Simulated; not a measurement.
# InP: a line through an energy map, part 2 of 2

Aim: follow the energy of InP (P6_3mc, No. 186; 4 atoms in the cell) along one coordinate, shift of P3 along [0 0 1], with the other held at volume per atom at fixed shape = 28.17 Å³.

DFT LDA, scalar-relativistic, plane waves, PAW.

## 9. Grid point (0.10 Å, 28.17 Å³)

input.yaml

```yaml
crystal:
  lattice:
    - [4.2944884425, 0.0, 0.0]
    - [-2.1472442213, 3.7191360875, 0.0]
    - [0.0, 0.0, 7.0559418552]
  atoms:
    - { symbol: In, position: [0.6666666667, 0.3333333333, 0.5003281231] }
    - { symbol: In, position: [0.3333333333, 0.6666666667, 0.0003281231] }
    - { symbol: P, position: [0.6666666667, 0.3333333333, 0.8894781114] }
    - { symbol: P, position: [0.3333333333, 0.6666666667, 0.3894781114] }
basis:
  ecutwfc: 420
kpoints:
  mp_grid: { grid: [9, 9, 4] }
hamiltonian:
  xc: lda
  pseudopotentials: { kind: paw, paw: { folder: soft_1 } }
scf:
  occupations: { method: gaussian, width: 0.05 }
output:
  forces: true
  stress: true
  eigenvalues: true
```

Started as:

```bash
> dft run input.yaml --threads 1 --pin off --max-ram 2048MiB --backend cpu --events-out ev --progress --plain --runs-dir out
```

What it wrote, shortened:

```text
Warning: <dir> the record states the generating functional pbe (its physics header spells it `PBE`), which answers neither for hamiltonian.xc's functional nor for the lda family's — results may be inconsistent (PPs are generated against a specific XC)
[...]
Warning: RAYON_NUM_THREADS=1 ignored (pool sized by the plan → 1); use --threads N
[...]
Pseudopotentials: kind: paw
Pseudopotential: In, paw, valence charge 13, recommended cutoff 420 eV (normal), <dir>
Pseudopotential: P, paw, valence charge 5, recommended cutoff 420 eV (normal), <dir>
Functional definition: SPW92
[...]
Crystal: 4 atoms, lattice volume = 112.696 Å³
Basis set: ecut = 420 eV, 2213 PW (Γ)
Bands: 22, of which v1, the nominal top of the filled ones, is band 18 counted from 1 (17 counted from 0)
Symmetry: 12 space group operations
Space group: P63mc (ITA 186), of the structure as read, at distance tolerance 4.8e-5 Å
k-points: 36 of 324 (time reversal used)
[...]
SCF iter   1: F=—  HF=-12367.222275 eV  |F-HF|=—  |Δ(HF+E_count)|=         —  Δρ=2.81e-2  dr2=1.36e0  ethr=3.10e-3  ⟨swp⟩=6.7  Hψ=4189  notcnv=0
[...]
SCF iter   8: F=-12366.801584 eV  HF=-12366.801584 eV  |F-HF|=8.49e-10  |Δ(HF+E_count)|=   4.71e-8  Δρ=1.22e-6  dr2=2.53e-9  ethr=1.96e-10  ⟨swp⟩=3.0  Hψ=2735  notcnv=0
[...]
SCF converged after 8 iterations
Free energy (F): -12366.801584 eV
[...]
E sigma→0 (E₀):  -12366.801566 eV
Entropy (-TS):   -0.000035 eV (-0.009 meV/atom)
Fermi energy:    5.552480 eV
[...]
--- Forces (eV/Å), atoms counted from 1 ---
  atom   1  In    -0.00000000     0.00000000     0.46997153
  atom   2  In     0.00000000    -0.00000000     0.46997153
  atom   3  P     -0.00000000     0.00000000    -0.46997761
  atom   4  P      0.00000000    -0.00000000    -0.46997761
[...]
--- Stress (GPa, compression-positive) ---
       -6.081328      -0.000000      -0.000000
       -0.000000      -6.081328      -0.000000
       -0.000000      -0.000000      -7.621797
  P = ⅓ Tr σ = -6.5948 GPa (-65.948 kbar)
--- Band table (eV; the first three rows and the last of 36) ---
  k-point 0: bands = ["-8.6442", "-8.5793", "-8.5793", "-8.5666", "-8.5666", "-8.5642", "-8.4781", "-8.4781", "-8.4551", "-8.4551", "-5.4270", "-4.1048", "0.4443", "4.5458", "4.5458", "5.3486", "5.3612", "5.3612", "5.6183", "6.0685", "9.3013", "9.3013"]
[...]
```

Wall time 7.5 s (1 thread of AMD EPYC 7R43 (Zen 3), shared host); peak memory 0.39 GiB.

That is 96 meV/atom from the zero.

## 10. The run at (0.15 Å, 28.17 Å³)

Edit input.yaml of step 9 so:

```diff
@@ -8,4 +8,4 @@
     - { symbol: In, position: [0.3333333333, 0.6666666667, 0.0003281231] }
-    - { symbol: P, position: [0.6666666667, 0.3333333333, 0.8894781114] }
-    - { symbol: P, position: [0.3333333333, 0.6666666667, 0.3894781114] }
+    - { symbol: P, position: [0.6666666667, 0.3333333333, 0.8968807286] }
+    - { symbol: P, position: [0.3333333333, 0.6666666667, 0.3968807286] }
 basis:
```

Started as:

```bash
> dft run input.yaml --threads 1 --pin off --max-ram 2048MiB --backend cpu --events-out ev --progress --plain --runs-dir out
```

What it wrote, shortened:

```text
[...]
SCF converged after 8 iterations
Free energy (F): -12366.742445 eV
[...]
E sigma→0 (E₀):  -12366.742429 eV
Entropy (-TS):   -0.000032 eV (-0.008 meV/atom)
Fermi energy:    5.637469 eV
[...]
--- Forces (eV/Å), atoms counted from 1 ---
  atom   1  In    -0.00000000     0.00000000     0.65537262
  atom   2  In     0.00000000    -0.00000000     0.65537262
  atom   3  P     -0.00000000     0.00000000    -0.65536732
  atom   4  P      0.00000000     0.00000000    -0.65536732
[...]
--- Stress (GPa, compression-positive) ---
       -5.717415      -0.000000      -0.000000
        0.000000      -5.717415      -0.000000
       -0.000000      -0.000000      -7.740434
  P = ⅓ Tr σ = -6.3918 GPa (-63.918 kbar)
--- Band table (eV; the first three rows and the last of 36) ---
  k-point 0: bands = ["-8.6607", "-8.5989", "-8.5989", "-8.5876", "-8.5876", "-8.5805", "-8.4927", "-8.4927", "-8.4698", "-8.4698", "-5.4288", "-4.1486", "0.6013", "4.5288", "4.5288", "5.3086", "5.3086", "5.3574", "5.7051", "5.9564", "9.3090", "9.3090"]
[...]
```

It took 7.3 s on 1 thread of AMD EPYC 7R43 (Zen 3), shared host; peak memory 0.39 GiB.

Energy on the map's scale: 111 meV/atom.

## 11. What came out

The summary covers parts 1 to 2.

```
shift of P3 along [0 0 1], its symmetry partners moved as symmetry demands (measured in the relaxed cell) (Å)  step  energy (meV/atom)  slope (meV/atom per Å)  pressure (GPa)  band gap on the k-mesh (eV)  largest force on an atom (eV/Å)
                                                                                                        −0.15     3                127                    −614           −6.36                        0.000                             1.18
                                                                                                        −0.10     5                103                    −382           −6.64                        0.000                             0.73
                                                                                                        −0.05     6                 89                    −182           −6.78                        0.000                             0.35
                                                                                                         0.00     7                 84                     −13           −6.80                        0.000                             0.02
                                                                                                         0.05     8                 87                     127           −6.74                        0.106                             0.24
                                                                                                         0.10     9                 96                     245           −6.59                        0.156                             0.47
                                                                                                         0.15    10                111                     342           −6.39                        0.160                             0.66
```

Energies count from the relaxed crystal. Slopes come from the forces (and the stress, where the cell changes), not from differences of energies.

| run | outcome |
| --- | --- |
| step 4, run with xc r2scan (against step 3) | converged; the pressure goes from -6.4 to -4.5 GPa; a gap of 0.38 eV opens on the mesh |

In words: The lowest point of the line is at 0.00 Å, 84 meV/atom from the zero. Energies and slopes round the minimum, fitted together, put the minimum at 0.004 Å, with a curvature of about 3000 meV/atom per Å². The well is lopsided: two grid steps out, the energy rises by 19 meV/atom towards smaller values and 12 meV/atom towards larger ones. The highest point computed, at −0.15 Å, lies 43 meV/atom above the lowest. The gap on the mesh reads zero on part of the line; semilocal functionals close small gaps early. This is one cut through a surface in two coordinates; the map's lowest point lies off it. The gap on the mesh closes on part of the grid.
